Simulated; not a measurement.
# GeH8InN2PSiTe: single points with varied inputs, part 2 of 2

Gaussian basis; the settings change from run to run. The steps go on from the part before.

## 6. wB97M-V/def2-TZVP

Set apart from the defaults: atoms shaken by 0.15 Å.

Contents of in.yaml:

```yaml
crystal:
  periodic: [false, false, false]
  atoms:
    - {symbol: N, position_ang: [-2.661728, 0.488837, 2.608933]}
    - {symbol: In, position_ang: [-1.107704, -0.019706, 1.188472]}
    - {symbol: N, position_ang: [0.475160, 0.909773, 1.631189]}
    - {symbol: Te, position_ang: [-1.946003, -1.642274, -0.742969]}
    - {symbol: Si, position_ang: [0.056290, -1.135682, -1.953400]}
    - {symbol: P, position_ang: [0.961523, 1.102874, -2.268972]}
    - {symbol: Ge, position_ang: [2.453292, -0.800153, -1.738717]}
    - {symbol: H, position_ang: [-2.863382, 1.152668, 3.020822]}
    - {symbol: H, position_ang: [-3.689826, 0.525189, 2.109492]}
    - {symbol: H, position_ang: [0.606902, 1.021116, 2.355345]}
    - {symbol: H, position_ang: [1.208353, 0.183734, 1.402236]}
    - {symbol: H, position_ang: [-0.095012, -1.748911, -3.557309]}
    - {symbol: H, position_ang: [0.875265, 1.539322, -0.856863]}
    - {symbol: H, position_ang: [2.732743, -1.035449, -0.018129]}
    - {symbol: H, position_ang: [3.367817, -1.320913, -2.392247]}
basis:
  gaussian: {orbitals: def2-TZVP}
hamiltonian: {xc: {name: wB97M-V}}
```

The run is started by

```bash
> dft run in.yaml --threads 4 --pin off --events-out ev --progress --plain --max-ram 66560MiB --backend cuda --devices 0, --max-vram 37GiB
```

Output, cut to the lines that bear on the results:

```text
Functional definition: wB97M-V
  name "wB97M-V"
  cite "Mardirossian & Head-Gordon, J. Chem. Phys. 144, 214110 (2016) doi:10.1063/1.4952647"
  cite "Becke, J. Chem. Phys. 107, 8554 (1997) doi:10.1063/1.475007"
  cite "Vydrov & Van Voorhis, J. Chem. Phys. 133, 244103 (2010) doi:10.1063/1.3521275"
  # Of w^i u^j: cxij and so on, Table III.
[...]
  gx(w, u) = 1 - cx + cx01*u + cx10*w
  gss(w, u) = css00 + css04*u^4 + css10*w + css20*w^2 + css43*w^4*u^3
  gos(w, u) = cos00 + cos10*w + (cos20 + cos21*u)*w^2 + (cos60 + cos61*u)*w^6
[...]
      + integral(e_c_pw_mod_opposite_spin*gos(b97_w_opposite, b97_u_opposite)) + vv10(b, c)
2405 factors; their error is unknown
547 factors; integrals over basis functions are off by at most 1.3e-5 eV
[...]
mean field -89250.04521458 eV, -3279.8786657823 hartree, gradient 8.4e-5 eV, S^2 0.000000; 0 other end points of the search recorded, 0 dependent functions left out
reference -89250.04529094 eV, -3279.8786685887 hartree; 64, 64 occupied and 268, 268 virtual orbitals, 2405 factors
Total energy: -89250.04529094 eV, -3279.8786685887 hartree
```

Wall time 14 s (1 × H100 (card shared with other runs) with 4 threads of AMD EPYC 7R13, shared host).

## 7. r2SCAN50/def2-TZVP

Contents of in.yaml:

```yaml
crystal:
  periodic: [false, false, false]
  atoms:
    - {symbol: N, position_ang: [-2.852765, 0.376393, 2.510031]}
    - {symbol: In, position_ang: [-1.358693, 0.039039, 1.192476]}
    - {symbol: N, position_ang: [0.453264, 0.868191, 1.543865]}
    - {symbol: Te, position_ang: [-1.928584, -1.500562, -0.941382]}
    - {symbol: Si, position_ang: [0.102069, -0.943596, -2.246596]}
    - {symbol: P, position_ang: [1.106166, 1.082445, -2.340421]}
    - {symbol: Ge, position_ang: [2.307139, -0.827381, -1.559353]}
    - {symbol: H, position_ang: [-2.771175, 1.197045, 3.093513]}
    - {symbol: H, position_ang: [-3.795597, 0.320618, 2.153404]}
    - {symbol: H, position_ang: [0.616652, 1.161470, 2.497829]}
    - {symbol: H, position_ang: [1.256565, 0.343086, 1.227919]}
    - {symbol: H, position_ang: [-0.069463, -1.529700, -3.599848]}
    - {symbol: H, position_ang: [0.753070, 1.382142, -0.992654]}
    - {symbol: H, position_ang: [2.703585, -0.728661, -0.082331]}
    - {symbol: H, position_ang: [3.477757, -1.240540, -2.456441]}
basis:
  gaussian: {orbitals: def2-TZVP}
hamiltonian: {xc: {name: r2SCAN50}}
output: {forces: true}
```

The command is unchanged.

Output, cut to the lines that bear on the results:

```text
Functional definition: r2SCAN50
  name "r2SCAN50"
  cite "Bursch, Neugebauer, Ehlert & Grimme, J. Chem. Phys. 156, 134105 (2022) doi:10.1063/5.0086040"
  cite "Furness, Kaplan, Ning, Perdew & Sun, J. Phys. Chem. Lett. 11, 8208 (2020) doi:10.1021/acs.jpclett.0c02405"
  cite "Furness, Kaplan, Ning, Perdew & Sun, J. Phys. Chem. Lett. 11, 9248 (2020) doi:10.1021/acs.jpclett.0c03077"
  parent r2scan
[...]
2775 factors; their error is unknown
[...]
mean field -89262.25509880 eV, -3280.3273707514 hartree, gradient 4.0e-5 eV, S^2 0.000000; 0 other end points of the search recorded, 0 dependent functions left out
[...]
reference -89262.25511025 eV, -3280.3273711721 hartree; 64, 64 occupied and 268, 268 virtual orbitals, 2775 factors
Total energy: -89262.25511025 eV, -3280.3273711721 hartree
Atom 0 at    -2.852765     0.376393     2.510031 Å, force    -0.091555     0.287961    -0.157238 eV/Å
[...]
Atom 5 at     1.106166     1.082445    -2.340421 Å, force    -0.046794    -0.254521     0.329496 eV/Å
Atom 6 at     2.307139    -0.827381    -1.559353 Å, force    -0.006382     0.110297    -0.031006 eV/Å
Atom 7 at    -2.771175     1.197045     3.093513 Å, force    -0.060216    -0.366586    -0.246473 eV/Å
Atom 8 at    -3.795597     0.320618     2.153404 Å, force     0.405084     0.031449     0.181143 eV/Å
Atom 9 at     0.616652     1.161470     2.497829 Å, force    -0.050653    -0.128620    -0.420855 eV/Å
Atom 10 at     1.256565     0.343086     1.227919 Å, force    -0.338222     0.257373     0.158777 eV/Å
Atom 11 at    -0.069463    -1.529700    -3.599848 Å, force     0.027249     0.090732     0.214704 eV/Å
Atom 12 at     0.753070     1.382142    -0.992654 Å, force     0.068769    -0.048849    -0.256721 eV/Å
Atom 13 at     2.703585    -0.728661    -0.082331 Å, force    -0.056916    -0.017061    -0.227847 eV/Å
Atom 14 at     3.477757    -1.240540    -2.456441 Å, force    -0.190144     0.051947     0.134413 eV/Å
Dipole moment:    -0.022312    -0.018862     0.368437 e Å
```

It took 7.5 s on 1 × H100 (card shared with other runs) with 4 threads of AMD EPYC 7R13, shared host.

Largest force 0.454 eV/Å, dipole 1.78 D.

## 8. BHLYP/def2-mTZVP

Options: multiplicity 3, atoms shaken by 0.15 Å, the search for lower states set to off.

Contents of in.yaml:

```yaml
crystal:
  periodic: [false, false, false]
  atoms:
    - {symbol: N, position_ang: [-2.771217, 0.291914, 2.828351]}
    - {symbol: In, position_ang: [-1.415593, 0.210805, 1.196589]}
    - {symbol: N, position_ang: [0.336049, 0.916724, 1.531403]}
    - {symbol: Te, position_ang: [-2.100593, -1.575824, -1.078680]}
    - {symbol: Si, position_ang: [0.061895, -1.204960, -2.320407]}
    - {symbol: P, position_ang: [1.061080, 0.996038, -2.553930]}
    - {symbol: Ge, position_ang: [2.240601, -0.715154, -1.473850]}
    - {symbol: H, position_ang: [-2.678945, 1.186186, 3.223473]}
    - {symbol: H, position_ang: [-3.997514, 0.403348, 2.452357]}
    - {symbol: H, position_ang: [0.579459, 1.185603, 2.443201]}
    - {symbol: H, position_ang: [1.210254, 0.441425, 1.144082]}
    - {symbol: H, position_ang: [0.052867, -1.343838, -3.489812]}
    - {symbol: H, position_ang: [0.553712, 1.160698, -1.154926]}
    - {symbol: H, position_ang: [2.807982, -0.692277, 0.242569]}
    - {symbol: H, position_ang: [3.354010, -1.241876, -2.241062]}
basis:
  gaussian: {orbitals: def2-mTZVP}
magnetization: {spin_polarized: true, initial_magnetization: 2}
hamiltonian: {xc: {name: BHLYP}}
scf: {lower_state_search: off}
output: {forces: true}
```

The run is started by

```bash
> dft run in.yaml --threads 4 --pin off --events-out ev --progress --plain --max-ram 66560MiB --backend cpu
```

Output, cut to the lines that bear on the results:

```text
Functional definition: BHLYP
  name "BHLYP"
  cite "Becke, J. Chem. Phys. 98, 1372 (1993) doi:10.1063/1.464304"
  cite "Becke, Phys. Rev. A 38, 3098 (1988) doi:10.1103/PhysRevA.38.3098"
  cite "Lee, Yang & Parr, Phys. Rev. B 37, 785 (1988) doi:10.1103/PhysRevB.37.785"
[...]
2145 factors; integrals over basis functions are off by at most 1.0e-3 eV
[...]
mean field -89251.44735527 eV, -3279.9301935022 hartree, gradient 7.5e-6 eV, S^2 2.027035; 0 other end points of the search recorded, 0 dependent functions left out
[...]
reference -89251.44760719 eV, -3279.9302027602 hartree; 65, 63 occupied and 149, 151 virtual orbitals, 2145 factors
Total energy: -89251.44760719 eV, -3279.9302027602 hartree
Atom 0 at    -2.771217     0.291914     2.828351 Å, force    -5.280944    -0.737856    -2.005963 eV/Å
[...]
Atom 7 at    -2.678945     1.186186     3.223473 Å, force     0.302314     1.423865     0.938597 eV/Å
Atom 8 at    -3.997514     0.403348     2.452357 Å, force     5.153755    -0.684967     1.356669 eV/Å
Atom 9 at     0.579459     1.185603     2.443201 Å, force     0.307328     0.487791     1.326220 eV/Å
Atom 10 at     1.210254     0.441425     1.144082 Å, force    -1.969783     1.133680     0.781785 eV/Å
Atom 11 at     0.052867    -1.343838    -3.489812 Å, force    -0.312586    -2.335033   -10.921247 eV/Å
Atom 12 at     0.553712     1.160698    -1.154926 Å, force     0.386930     0.644292    -1.336676 eV/Å
Atom 13 at     2.807982    -0.692277     0.242569 Å, force    -1.195244     0.035987    -2.644039 eV/Å
Atom 14 at     3.354010    -1.241876    -2.241062 Å, force     1.179583    -0.804585    -0.899174 eV/Å
Dipole moment:     0.390512    -0.328577    -0.583222 e Å
Checks for a lower state left out: stability, starts, cluster_reference, orbital_swaps, neighbouring_geometries, increment
```

It took 15 s on 4 threads of AMD EPYC 7R13, shared host.

Largest force 11.172 eV/Å, dipole 3.72 D, ⟨S²⟩ 2.027.

## 9. CCSD(T)/def2-mTZVPP

Set apart from the defaults: finite nuclei, the search for lower states set to off.

Contents of in.yaml:

```yaml
crystal:
  periodic: [false, false, false]
  atoms:
    - {symbol: N, position_ang: [-2.852765, 0.376393, 2.510031]}
    - {symbol: In, position_ang: [-1.358693, 0.039039, 1.192476]}
    - {symbol: N, position_ang: [0.453264, 0.868191, 1.543865]}
    - {symbol: Te, position_ang: [-1.928584, -1.500562, -0.941382]}
    - {symbol: Si, position_ang: [0.102069, -0.943596, -2.246596]}
    - {symbol: P, position_ang: [1.106166, 1.082445, -2.340421]}
    - {symbol: Ge, position_ang: [2.307139, -0.827381, -1.559353]}
    - {symbol: H, position_ang: [-2.771175, 1.197045, 3.093513]}
    - {symbol: H, position_ang: [-3.795597, 0.320618, 2.153404]}
    - {symbol: H, position_ang: [0.616652, 1.161470, 2.497829]}
    - {symbol: H, position_ang: [1.256565, 0.343086, 1.227919]}
    - {symbol: H, position_ang: [-0.069463, -1.529700, -3.599848]}
    - {symbol: H, position_ang: [0.753070, 1.382142, -0.992654]}
    - {symbol: H, position_ang: [2.703585, -0.728661, -0.082331]}
    - {symbol: H, position_ang: [3.477757, -1.240540, -2.456441]}
basis:
  gaussian: {orbitals: def2-mTZVPP, nuclear_model: gaussian}
hamiltonian: {xc: {name: HF}}
correlation: {method: ccsd_t}
scf: {lower_state_search: off}
```

The run is started by

```bash
> dft run in.yaml --threads 4 --pin off --events-out ev --progress --plain --max-ram 66560MiB --backend cuda --devices 0, --max-vram 37GiB
```

Output, cut to the lines that bear on the results:

```text
Functional definition: HF
  name "HF"
  cite "Fock, Z. Phys. 61, 126 (1930) doi:10.1007/BF01340294"
  parent pbe
[...]
2517 factors; integrals over basis functions are off by at most 1.4e-3 eV
[...]
mean field -89114.63295521 eV, -3274.9023570364 hartree, gradient 4.5e-6 eV, S^2 0.000000; 0 other end points of the search recorded, 0 dependent functions left out
29 core orbitals not correlated: weight in the atoms' cores, before any rotation towards them, 1.000 or more for the frozen orbitals, at most 0.000 for the correlated occupied ones
reference -89114.63295521 eV, -3274.9023570364 hartree; 35, 35 occupied and 186, 186 virtual orbitals, 2517 factors
second order -30.80356473 eV of doubles, -0.00000000 eV of singles
cycle   1  -31.10990472 eV  change   -3.1e-1 eV  update   1.5e-1
[...]
cycle  10  -32.25120070 eV  change    1.6e-5 eV  update   3.4e-5
perturbative correction -1.36999273 eV, -0.0503463042 hartree
Total energy: -89148.25414864 eV, -3276.1379131056 hartree
Checks for a lower state left out: stability, starts, cluster_reference, orbital_swaps, neighbouring_geometries, increment
```

Run time: 12 s. Hardware: 1 × H100 (card shared with other runs) with 4 threads of AMD EPYC 7R13, shared host.

T1 0.013.

## 10. All runs side by side

| level | charge | multiplicity | geometry | functions | energy (eV) | time |
| --- | --- | --- | --- | --- | --- | --- |
| rPW86-PBE/def2-TZVPD | 1 | 2 | relaxed | 401 | -89317.172 | 34 s |
| wB97M-V/x2c-TZVPPall | 0 | 1 | relaxed | 426 | -422305.439 | 17 s |
| wB97X/def2-SVPD | 0 | 1 | relaxed | 257 | -89251.824 | 24 s |
| MP2/def2-mTZVPP | 0 | 1 | scaled | 250 | -89141.677 | 32 s |
| wB97M-V/def2-TZVP | 0 | 1 | shaken | 332 | -89250.045 | 14 s |
| r2SCAN50/def2-TZVP | 0 | 1 | relaxed | 332 | -89262.255 | 7.5 s |
| BHLYP/def2-mTZVP | 0 | 3 | shaken | 214 | -89251.448 | 15 s |
| CCSD(T)/def2-mTZVPP | 0 | 1 | relaxed | 250 | -89148.254 | 12 s |

## 11. Outcome

This closing draws on all 2 parts.

| quantity | value |
| --- | --- |
| runs | 8 |
| quickest | r2SCAN50/def2-TZVP, 7.5 s |
| slowest | rPW86-PBE/def2-TZVPD, 34 s |
| spread of total energies, same state and geometry | 333157.2 eV |
| dipole, same state and geometry | 1.67 to 1.78 D |

rPW86-PBE/def2-TZVPD took 5 times as long as r2SCAN50/def2-TZVP. The jobs differ in tasks and options as well as level. The totals spread over 333157 eV; they can't be compared across methods or bases. Some of these runs are scalar-relativistic and others not, which shifts the totals of all-electron atoms past neon by eV; core potentials, where a basis has them, take the core out of the total altogether. At the PBE0-D4/def2-TZVP geometry and in the same state, runs without warnings or point charges leave forces up to 0.45 eV/Å (r2SCAN50/def2-TZVP), against 3.6 eV/Å where the atoms were moved.
